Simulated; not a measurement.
# C2H2OTe: one molecule under many settings

How do the results and run time of C2H2OTe respond when the settings are drawn wide?

Program: an electronic-structure code, Gaussian basis. Level of theory: the settings change from run to run. These are calculated values, not measurements.

## (1) The geometry

An earlier PBE0-D4 in a triple-zeta def2 set relaxation fixed the geometry. Te takes a core potential in def2 sets; no spin-orbit term is included.

6 atoms, charge 0, spin multiplicity 1.

Atoms are counted from 1 here; the program's logs count them from 0.

Bond lengths: O1–C2 1.155 Å, C2–C3 1.308 Å, C3–Te4 2.085 Å, C3–H5 1.079 Å, Te4–H6 1.666 Å. Angles: O1–C2–C3 178.6°, C2–C3–Te4 115.5°, C2–C3–H5 121.7°, Te4–C3–H5 122.8°, C3–Te4–H6 95.8°.

## (2) wB97X/def2-mTZVPP

Options: unrestricted orbitals, high accuracy.

File in.yaml:

```yaml
crystal:
  periodic: [false, false, false]
  atoms:
    - {symbol: O, position_ang: [0.249584, -2.109812, 0.947178]}
    - {symbol: C, position_ang: [0.422526, -1.086445, 0.439538]}
    - {symbol: C, position_ang: [0.588250, 0.071264, -0.146503]}
    - {symbol: Te, position_ang: [-1.056393, 0.779340, -1.214387]}
    - {symbol: H, position_ang: [1.529149, 0.597919, -0.103982]}
    - {symbol: H, position_ang: [-1.691114, 1.683835, 0.032056]}
basis:
  gaussian: {orbitals: def2-mTZVPP}
magnetization: {spin_polarized: true, initial_magnetization: 0}
hamiltonian: {xc: {name: wB97X}}
accuracy: high
output: {forces: true}
```

Command:

```console
> dft run in.yaml --threads 2 --pin off --events-out ev --progress --plain --max-ram 4352MiB
```

The program printed, cut to the lines that bear on the results:

```text
Functional definition: wB97X
  name "wB97X"
  cite "Chai & Head-Gordon, J. Chem. Phys. 128, 084106 (2008) doi:10.1063/1.2834918"
  cite "Becke, J. Chem. Phys. 107, 8554 (1997) doi:10.1063/1.475007"
[...]
  # The coefficients of nought are those of the uniform gas.
[...]
      + exact_x_lr(omega)
[...]
      + integral(e_c_pw_opposite_spin*poly(b97_u_opposite, 1, cos1, cos2, cos3, cos4))
2217 factors; integrals over basis functions are off by at most 3.7e-9 eV
388 factors; integrals over basis functions are off by at most 1.8e-9 eV
[...]
mean field -11447.03471805 eV, -420.6707668095 hartree, gradient 7.2e-8 eV, S^2 0.000000; 0 other end points of the search recorded, 0 dependent functions left out
[...]
reference -11447.03471528 eV, -420.6707667079 hartree; 23, 23 occupied and 85, 85 virtual orbitals, 2217 factors
Total energy: -11447.03471528 eV, -420.6707667079 hartree
Atom 0 at     0.249584    -2.109812     0.947178 Å, force    -0.006293    -0.053623     0.024230 eV/Å
Atom 1 at     0.422526    -1.086445     0.439538 Å, force     0.138978     0.049455     0.036360 eV/Å
Atom 2 at     0.588250     0.071264    -0.146503 Å, force     0.033735    -0.095565     0.067369 eV/Å
Atom 3 at    -1.056393     0.779340    -1.214387 Å, force    -0.211065     0.206074    -0.070513 eV/Å
Atom 4 at     1.529149     0.597919    -0.103982 Å, force    -0.005345    -0.041072     0.023594 eV/Å
Atom 5 at    -1.691114     1.683835     0.032056 Å, force     0.049990    -0.065271    -0.081040 eV/Å
Dipole moment:     0.077071     0.243661    -0.063037 e Å
```

Run time: 29 s. Hardware: 2 threads of Arm Neoverse V2, shared host; peak memory 0.99 GiB.

Largest force 0.303 eV/Å, dipole 1.26 D, ⟨S²⟩ 0.000.

## (3) revPBE/def2-TZVPP

This run has charge -1, multiplicity 2, restricted open-shell orbitals, D3(BJ) with three-body dispersion, high accuracy.

in.yaml: that of step 2 with these lines changed.

```diff
@@ -10,5 +10,6 @@
 basis:
-  gaussian: {orbitals: def2-mTZVPP}
-magnetization: {spin_polarized: true, initial_magnetization: 0}
-hamiltonian: {xc: {name: wB97X}}
+  gaussian: {orbitals: def2-TZVPP}
+total_charge: -1
+magnetization: {spin_polarized: false, initial_magnetization: 1}
+hamiltonian: {xc: {name: revPBE}, dispersion: d3bjatm}
 accuracy: high
```

The command is unchanged.

The program printed, cut to the lines that bear on the results:

```text
Functional definition: revPBE
  name "revPBE"
  cite "Zhang & Yang, Phys. Rev. Lett. 80, 890 (1998) doi:10.1103/PhysRevLett.80.890"
  cite "Perdew, Burke & Ernzerhof, Phys. Rev. Lett. 77, 3865 (1996) doi:10.1103/PhysRevLett.77.3865"
[...]
3023 factors; integrals over basis functions are off by at most 8.2e-9 eV
[...]
mean field -11447.44817970 eV, -420.6859612450 hartree, gradient 4.6e-8 eV, S^2 0.750000; 3 other end points of the search recorded, 0 dependent functions left out
[...]
reference -11447.44818364 eV, -420.6859613897 hartree; 24, 23 occupied and 147, 148 virtual orbitals, 3023 factors
Total energy: -11447.77688717 eV, -420.6980410215 hartree
Atom 0 at     0.249584    -2.109812     0.947178 Å, force    -1.501832    -4.960009     2.146807 eV/Å
Atom 1 at     0.422526    -1.086445     0.439538 Å, force     2.314490     4.396852    -1.422781 eV/Å
Atom 2 at     0.588250     0.071264    -0.146503 Å, force     1.403215    -1.191799     1.320468 eV/Å
Atom 3 at    -1.056393     0.779340    -1.214387 Å, force    -2.221119     1.190241    -2.253292 eV/Å
Atom 4 at     1.529149     0.597919    -0.103982 Å, force     0.077523     0.385449    -0.205736 eV/Å
Atom 5 at    -1.691114     1.683835     0.032056 Å, force    -0.072277     0.179266     0.414534 eV/Å
Dipole moment:     0.051420     0.286733    -0.190007 e Å
```

It took 15 s on 2 threads of Arm Neoverse V2, shared host; peak memory 0.77 GiB.

Largest force 5.609 eV/Å.

## (4) wB97/def2-TZVP

Options: density fitting with def2-universal-jkfit, high accuracy.

in.yaml: that of step 3 with these lines changed.

```diff
@@ -10,7 +10,4 @@
 basis:
-  gaussian: {orbitals: def2-TZVPP}
-total_charge: -1
-magnetization: {spin_polarized: false, initial_magnetization: 1}
-hamiltonian: {xc: {name: revPBE}, dispersion: d3bjatm}
+  gaussian: {orbitals: def2-TZVP, fitting: {mean_field: def2-universal-jkfit}}
+hamiltonian: {xc: {name: wB97}}
 accuracy: high
-output: {forces: true}
```

The command is unchanged.

The program printed, cut to the lines that bear on the results:

```text
Functional definition: wB97
  name "wB97"
  cite "Chai & Head-Gordon, J. Chem. Phys. 128, 084106 (2008) doi:10.1063/1.2834918"
  cite "Becke, J. Chem. Phys. 107, 8554 (1997) doi:10.1063/1.475007"
[...]
  # The coefficients of nought are those of the uniform gas.
[...]
      + integral(e_c_pw_opposite_spin*poly(b97_u_opposite, 1, cos1, cos2, cos3, cos4))
481 factors; integrals over basis functions are off by at most 8.8e-1 eV
481 factors; integrals over basis functions are off by at most 2.0e-5 eV
[...]
mean field -11447.61466418 eV, -420.6920794367 hartree, gradient 8.1e-8 eV, S^2 0.000000; 0 other end points of the search recorded, 0 dependent functions left out
reference -11447.61466332 eV, -420.6920794050 hartree; 23, 23 occupied and 132, 132 virtual orbitals, 481 factors
Total energy: -11447.61466332 eV, -420.6920794050 hartree
```

It took 13 s on 2 threads of Arm Neoverse V2, shared host; peak memory 0.44 GiB.

## (5) B3LYP5/def2-TZVP

Set apart from the defaults: a point charge of -1.00 e beside it, the search for lower states set to off.

in.yaml: that of step 4 with these lines changed.

```diff
@@ -10,4 +10,4 @@
 basis:
-  gaussian: {orbitals: def2-TZVP, fitting: {mean_field: def2-universal-jkfit}}
-hamiltonian: {xc: {name: wB97}}
-accuracy: high
+  gaussian: {orbitals: def2-TZVP, point_charges: [{charge: -1.00, position_ang: [4.198, 0.211, 0.814]}]}
+hamiltonian: {xc: {name: B3LYP5}}
+scf: {lower_state_search: off}
```

The command is unchanged.

The program printed, cut to the lines that bear on the results:

```text
Functional definition: B3LYP5
  name "B3LYP5"
  cite "Stephens, Devlin, Chabalowski & Frisch, J. Phys. Chem. 98, 11623 (1994) doi:10.1021/j100096a001"
  cite "Becke, Phys. Rev. A 38, 3098 (1988) doi:10.1103/PhysRevA.38.3098"
  cite "Lee, Yang & Parr, Phys. Rev. B 37, 785 (1988) doi:10.1103/PhysRevB.37.785"
  cite "Vosko, Wilk & Nusair, Can. J. Phys. 58, 1200 (1980) doi:10.1139/p80-159"
[...]
1022 factors; their error is unknown
[...]
mean field -11445.62584684 eV, -420.6189917475 hartree, gradient 5.4e-7 eV, S^2 0.000000; 0 other end points of the search recorded, 0 dependent functions left out
reference -11445.62607300 eV, -420.6190000588 hartree; 23, 23 occupied and 132, 132 virtual orbitals, 1022 factors
Total energy: -11445.62607300 eV, -420.6190000588 hartree
Checks for a lower state left out: stability, starts, cluster_reference, orbital_swaps, neighbouring_geometries, increment
```

Run time: 1.2 s. Hardware: 2 threads of Arm Neoverse V2, shared host; peak memory 0.29 GiB.

## (6) B2PLYP/def2-TZVPD

Set apart from the defaults: atoms shaken by 0.08 Å, high accuracy, the search for lower states set to full.

File in.yaml:

```yaml
crystal:
  periodic: [false, false, false]
  atoms:
    - {symbol: O, position_ang: [0.243354, -2.178418, 0.976987]}
    - {symbol: C, position_ang: [0.371866, -1.175507, 0.390638]}
    - {symbol: C, position_ang: [0.610203, -0.050930, -0.179195]}
    - {symbol: Te, position_ang: [-0.959218, 0.596421, -1.299235]}
    - {symbol: H, position_ang: [1.495078, 0.679679, -0.191422]}
    - {symbol: H, position_ang: [-1.636849, 1.719770, -0.010809]}
basis:
  gaussian: {orbitals: def2-TZVPD}
hamiltonian: {xc: {name: B2PLYP}}
accuracy: high
scf: {lower_state_search: full}
```

The command is unchanged.

The program printed, cut to the lines that bear on the results:

```text
Functional definition: B2PLYP
  name "B2PLYP"
  cite "Grimme, J. Chem. Phys. 124, 034108 (2006) doi:10.1063/1.2148954"
  cite "Becke, Phys. Rev. A 38, 3098 (1988) doi:10.1103/PhysRevA.38.3098"
  cite "Lee, Yang & Parr, Phys. Rev. B 37, 785 (1988) doi:10.1103/PhysRevB.37.785"
[...]
3219 factors; integrals over basis functions are off by at most 3.4e-9 eV
[...]
mean field -11430.15324025 eV, -420.0503839431 hartree, gradient 2.6e-8 eV, S^2 0.000000; 0 other end points of the search recorded, 0 dependent functions left out
7 core orbitals not correlated: weight in the atoms' cores, before any rotation towards them, 1.000 or more for the frozen orbitals, at most 0.000 for the correlated occupied ones
reference -11430.15326629 eV, -420.0503849001 hartree; 16, 16 occupied and 168, 168 virtual orbitals, 3219 factors
second order -32.78722489 eV of doubles, -0.00000000 eV of singles
Total energy: -11439.00581701 eV, -420.3757101386 hartree
```

Run time: 17 s. Hardware: 2 threads of Arm Neoverse V2, shared host; peak memory 0.99 GiB.

## (7) wB97M-V/def2-SVP

This run has unrestricted orbitals, high accuracy.

File in.yaml:

```yaml
crystal:
  periodic: [false, false, false]
  atoms:
    - {symbol: O, position_ang: [0.249584, -2.109812, 0.947178]}
    - {symbol: C, position_ang: [0.422526, -1.086445, 0.439538]}
    - {symbol: C, position_ang: [0.588250, 0.071264, -0.146503]}
    - {symbol: Te, position_ang: [-1.056393, 0.779340, -1.214387]}
    - {symbol: H, position_ang: [1.529149, 0.597919, -0.103982]}
    - {symbol: H, position_ang: [-1.691114, 1.683835, 0.032056]}
basis:
  gaussian: {orbitals: def2-SVP}
magnetization: {spin_polarized: true, initial_magnetization: 0}
hamiltonian: {xc: {name: wB97M-V}}
accuracy: high
output: {forces: true}
```

Launched as before.

The program printed, cut to the lines that bear on the results:

```text
Functional definition: wB97M-V
  name "wB97M-V"
  cite "Mardirossian & Head-Gordon, J. Chem. Phys. 144, 214110 (2016) doi:10.1063/1.4952647"
  cite "Becke, J. Chem. Phys. 107, 8554 (1997) doi:10.1063/1.475007"
  cite "Vydrov & Van Voorhis, J. Chem. Phys. 133, 244103 (2010) doi:10.1063/1.3521275"
  # Of w^i u^j: cxij and so on, Table III.
[...]
  gx(w, u) = 1 - cx + cx01*u + cx10*w
  gss(w, u) = css00 + css04*u^4 + css10*w + css20*w^2 + css43*w^4*u^3
  gos(w, u) = cos00 + cos10*w + (cos20 + cos21*u)*w^2 + (cos60 + cos61*u)*w^6
[...]
      + integral(e_c_pw_mod_opposite_spin*gos(b97_w_opposite, b97_u_opposite)) + vv10(b, c)
1832 factors; integrals over basis functions are off by at most 3.3e-9 eV
331 factors; integrals over basis functions are off by at most 1.6e-9 eV
[...]
mean field -11439.95215738 eV, -420.4104875056 hartree, gradient 6.1e-8 eV, S^2 0.000000; 0 other end points of the search recorded, 0 dependent functions left out
[...]
reference -11439.95216059 eV, -420.4104876235 hartree; 23, 23 occupied and 55, 55 virtual orbitals, 1832 factors
Total energy: -11439.95216059 eV, -420.4104876235 hartree
Atom 0 at     0.249584    -2.109812     0.947178 Å, force    -0.064099    -0.388789     0.186813 eV/Å
Atom 1 at     0.422526    -1.086445     0.439538 Å, force     0.089229    -0.270319     0.203753 eV/Å
Atom 2 at     0.588250     0.071264    -0.146503 Å, force    -0.122418     0.342174    -0.227059 eV/Å
Atom 3 at    -1.056393     0.779340    -1.214387 Å, force    -0.257738     0.180161    -0.194633 eV/Å
Atom 4 at     1.529149     0.597919    -0.103982 Å, force     0.337827     0.152548     0.038114 eV/Å
Atom 5 at    -1.691114     1.683835     0.032056 Å, force     0.017198    -0.015775    -0.006988 eV/Å
Dipole moment:     0.062906     0.221239    -0.049770 e Å
```

Run time: 48 s. Hardware: 2 threads of Arm Neoverse V2, shared host; peak memory 0.9 GiB.

Largest force 0.436 eV/Å, dipole 1.13 D, ⟨S²⟩ 0.000.

## (8) RPA/def2-TZVPD

Options: unrestricted orbitals, coordinates scaled by 1.12.

File in.yaml:

```yaml
crystal:
  periodic: [false, false, false]
  atoms:
    - {symbol: O, position_ang: [0.279534, -2.362990, 1.060839]}
    - {symbol: C, position_ang: [0.473229, -1.216819, 0.492283]}
    - {symbol: C, position_ang: [0.658840, 0.079816, -0.164083]}
    - {symbol: Te, position_ang: [-1.183160, 0.872861, -1.360114]}
    - {symbol: H, position_ang: [1.712646, 0.669670, -0.116460]}
    - {symbol: H, position_ang: [-1.894047, 1.885895, 0.035902]}
basis:
  gaussian: {orbitals: def2-TZVPD}
magnetization: {spin_polarized: true, initial_magnetization: 0}
hamiltonian: {xc: {name: HF}}
correlation: {method: rpa}
```

Same command.

The program printed:

```text
Functional definition: HF
  name "HF"
  cite "Fock, Z. Phys. 61, 126 (1930) doi:10.1007/BF01340294"
  parent pbe
  exchange = exact_x
  correlation = 0
1403 factors; integrals over basis functions are off by at most 7.7e-4 eV
mean field evaluation 1: about -11389.9980 eV, gradient 2.4e1 eV
mean field evaluation 2: about -11390.0016 eV, gradient 2.4e1 eV
mean field evaluation 4: about -11392.7101 eV, gradient 3.3e0 eV
mean field evaluation 8: about -11392.8049 eV, gradient 2.1e-1 eV
mean field evaluation 16: about -11392.8027 eV, gradient 7.8e-1 eV
mean field evaluation 32: about -11392.8031 eV, gradient 3.1e-1 eV
mean field -11392.81341666 eV, -418.6781707360 hartree, gradient 1.9e-6 eV, S^2 0.123985; 5 other end points of the search recorded, 0 dependent functions left out
7 core orbitals not correlated: weight in the atoms' cores, before any rotation towards them, 1.000 or more for the frozen orbitals, at most 0.000 for the correlated occupied ones
reference -11392.81341666 eV, -418.6781707360 hartree; 16, 16 occupied and 168, 168 virtual orbitals, 1403 factors
Total energy: -11421.69371048 eV, -419.7395019582 hartree
```

It took 16 s on 2 threads of Arm Neoverse V2, shared host; peak memory 0.52 GiB.

⟨S²⟩ 0.124. The spin excess of 0.12 shows a contaminated determinant.

## (9) PBE-QIDH/def2-mTZVP

File in.yaml:

```yaml
crystal:
  periodic: [false, false, false]
  atoms:
    - {symbol: O, position_ang: [0.249584, -2.109812, 0.947178]}
    - {symbol: C, position_ang: [0.422526, -1.086445, 0.439538]}
    - {symbol: C, position_ang: [0.588250, 0.071264, -0.146503]}
    - {symbol: Te, position_ang: [-1.056393, 0.779340, -1.214387]}
    - {symbol: H, position_ang: [1.529149, 0.597919, -0.103982]}
    - {symbol: H, position_ang: [-1.691114, 1.683835, 0.032056]}
basis:
  gaussian: {orbitals: def2-mTZVP}
hamiltonian: {xc: {name: PBE-QIDH}}
```

The command is unchanged.

The program printed, cut to the lines that bear on the results:

```text
Functional definition: PBE-QIDH
  name "PBE-QIDH"
  cite "Brémond, Sancho-García, Pérez-Jiménez & Adamo, J. Chem. Phys. 141, 031101 (2014) doi:10.1063/1.4890314"
  cite "Perdew, Burke & Ernzerhof, Phys. Rev. Lett. 77, 3865 (1996) doi:10.1103/PhysRevLett.77.3865"
[...]
1050 factors; integrals over basis functions are off by at most 9.9e-4 eV
[...]
mean field -11427.01158082 eV, -419.9349300885 hartree, gradient 7.9e-6 eV, S^2 0.000000; 0 other end points of the search recorded, 0 dependent functions left out
7 core orbitals not correlated: weight in the atoms' cores, before any rotation towards them, 1.000 or more for the frozen orbitals, at most 0.000 for the correlated occupied ones
reference -11427.01159149 eV, -419.9349304805 hartree; 16, 16 occupied and 81, 81 virtual orbitals, 1050 factors
second order -19.01000750 eV of doubles, -0.00000000 eV of singles
Total energy: -11433.34826065 eV, -420.1677987772 hartree
```

Run time: 2.2 s. Hardware: 2 threads of Arm Neoverse V2, shared host.

## (10) wB97M-V/def2-SVPD

Options: relativity set to none.

in.yaml: that of step 9 with these lines changed.

```diff
@@ -10,3 +10,4 @@
 basis:
-  gaussian: {orbitals: def2-mTZVP}
-hamiltonian: {xc: {name: PBE-QIDH}}
+  gaussian: {orbitals: def2-SVPD}
+hamiltonian: {xc: {name: wB97M-V}, pseudopotentials: {relativity: none}}
+output: {forces: true}
```

Launched as before.

The program printed:

```text
Functional definition: wB97M-V
  name "wB97M-V"
  cite "Mardirossian & Head-Gordon, J. Chem. Phys. 144, 214110 (2016) doi:10.1063/1.4952647"
  cite "Becke, J. Chem. Phys. 107, 8554 (1997) doi:10.1063/1.475007"
  cite "Vydrov & Van Voorhis, J. Chem. Phys. 133, 244103 (2010) doi:10.1063/1.3521275"
  # Of w^i u^j: cxij and so on, Table III.
  parameter omega = 0.3/bohr
  parameter cx = 0.15
  parameter cx01 = 1.007
  parameter cx10 = 0.259
  parameter css00 = 0.443
  parameter css04 = -1.437
  parameter css10 = -4.535
  parameter css20 = -3.390
  parameter css43 = 4.278
  parameter cos00 = 1.000
  parameter cos10 = 1.358
  parameter cos20 = 2.924
  parameter cos21 = -8.812
  parameter cos60 = -1.390
  parameter cos61 = 9.142
  parameter b = 6.0
  parameter c = 0.01
  gx(w, u) = 1 - cx + cx01*u + cx10*w
  gss(w, u) = css00 + css04*u^4 + css10*w + css20*w^2 + css43*w^4*u^3
  gos(w, u) = cos00 + cos10*w + (cos20 + cos21*u)*w^2 + (cos60 + cos61*u)*w^6
  exchange = spin_sum(e_x_unif_sr(omega)*gx(b97_w, b97_u_x)) + cx*exact_x_sr(omega) + exact_x_lr(omega)
  correlation = spin_sum(e_c_pw_mod_same_spin*gss(b97_w, b97_u_same))
      + integral(e_c_pw_mod_opposite_spin*gos(b97_w_opposite, b97_u_opposite)) + vv10(b, c)
1229 factors; integrals over basis functions are off by at most 1.1e-3 eV
375 factors; integrals over basis functions are off by at most 3.1e-5 eV
mean field evaluation 1: about -11437.4016 eV, gradient 3.7e1 eV
mean field evaluation 2: about -11436.9391 eV, gradient 4.4e1 eV
mean field evaluation 4: about -11440.1659 eV, gradient 2.2e0 eV
mean field evaluation 8: about -11440.2513 eV, gradient 1.2e-1 eV
mean field evaluation 16: about -11440.2515 eV, gradient 2.9e-4 eV
mean field -11440.25148488 eV, -420.4214875885 hartree, gradient 6.8e-5 eV, S^2 0.000000; 0 other end points of the search recorded, 0 dependent functions left out
the calculation of the forces begins
reference -11440.25156407 eV, -420.4214904984 hartree; 23, 23 occupied and 91, 91 virtual orbitals, 1229 factors
Total energy: -11440.25156407 eV, -420.4214904984 hartree
Atom 0 at     0.249584    -2.109812     0.947178 Å, force    -0.074912    -0.485900     0.242416 eV/Å
Atom 1 at     0.422526    -1.086445     0.439538 Å, force     0.092870    -0.130762     0.114573 eV/Å
Atom 2 at     0.588250     0.071264    -0.146503 Å, force    -0.024850     0.330923    -0.168676 eV/Å
Atom 3 at    -1.056393     0.779340    -1.214387 Å, force    -0.320701     0.196637    -0.215396 eV/Å
Atom 4 at     1.529149     0.597919    -0.103982 Å, force     0.297111     0.116354     0.043971 eV/Å
Atom 5 at    -1.691114     1.683835     0.032056 Å, force     0.030483    -0.027252    -0.016887 eV/Å
Dipole moment:     0.083539     0.260536    -0.073601 e Å
```

Wall time 8.5 s (2 threads of Arm Neoverse V2, shared host); peak memory 0.35 GiB.

Largest force 0.548 eV/Å, dipole 1.36 D.

## (11) The runs in one table

```csv
level,charge,multiplicity,geometry,functions,energy (eV),time
wB97X/def2-mTZVPP,0,1,relaxed,108,-11447.035,29 s
revPBE/def2-TZVPP,-1,2,relaxed,171,-11447.777,15 s
wB97/def2-TZVP,0,1,relaxed,155,-11447.615,13 s
B3LYP5/def2-TZVP,0,1,"relaxed, point charge",155,-11445.626,1.2 s
B2PLYP/def2-TZVPD,0,1,shaken,191,-11439.006,17 s
wB97M-V/def2-SVP,0,1,relaxed,78,-11439.952,48 s
RPA/def2-TZVPD,0,1,scaled,191,-11421.694,16 s
PBE-QIDH/def2-mTZVP,0,1,relaxed,104,-11433.348,2.2 s
wB97M-V/def2-SVPD,0,1,relaxed,114,-11440.252,8.5 s
```

## (12) What came out

| quantity | value |
| --- | --- |
| runs | 9 |
| quickest | B3LYP5/def2-TZVP, 1.2 s |
| slowest | wB97M-V/def2-SVP, 48 s |
| spread of total energies, same state and geometry | 14.3 eV |
| dipole, same state and geometry | 1.13 to 1.36 D |

What this shows: wB97M-V/def2-SVP took 38 times as long as B3LYP5/def2-TZVP. The jobs differ in tasks and options as well as level. The totals spread over 14 eV; they can't be compared across methods or bases. At the PBE0-D4/def2-TZVP geometry and in the same state, runs without warnings or point charges leave forces up to 0.55 eV/Å (wB97M-V/def2-SVPD). At that geometry and state the dipole changes by 20 % between the lowest and highest value.
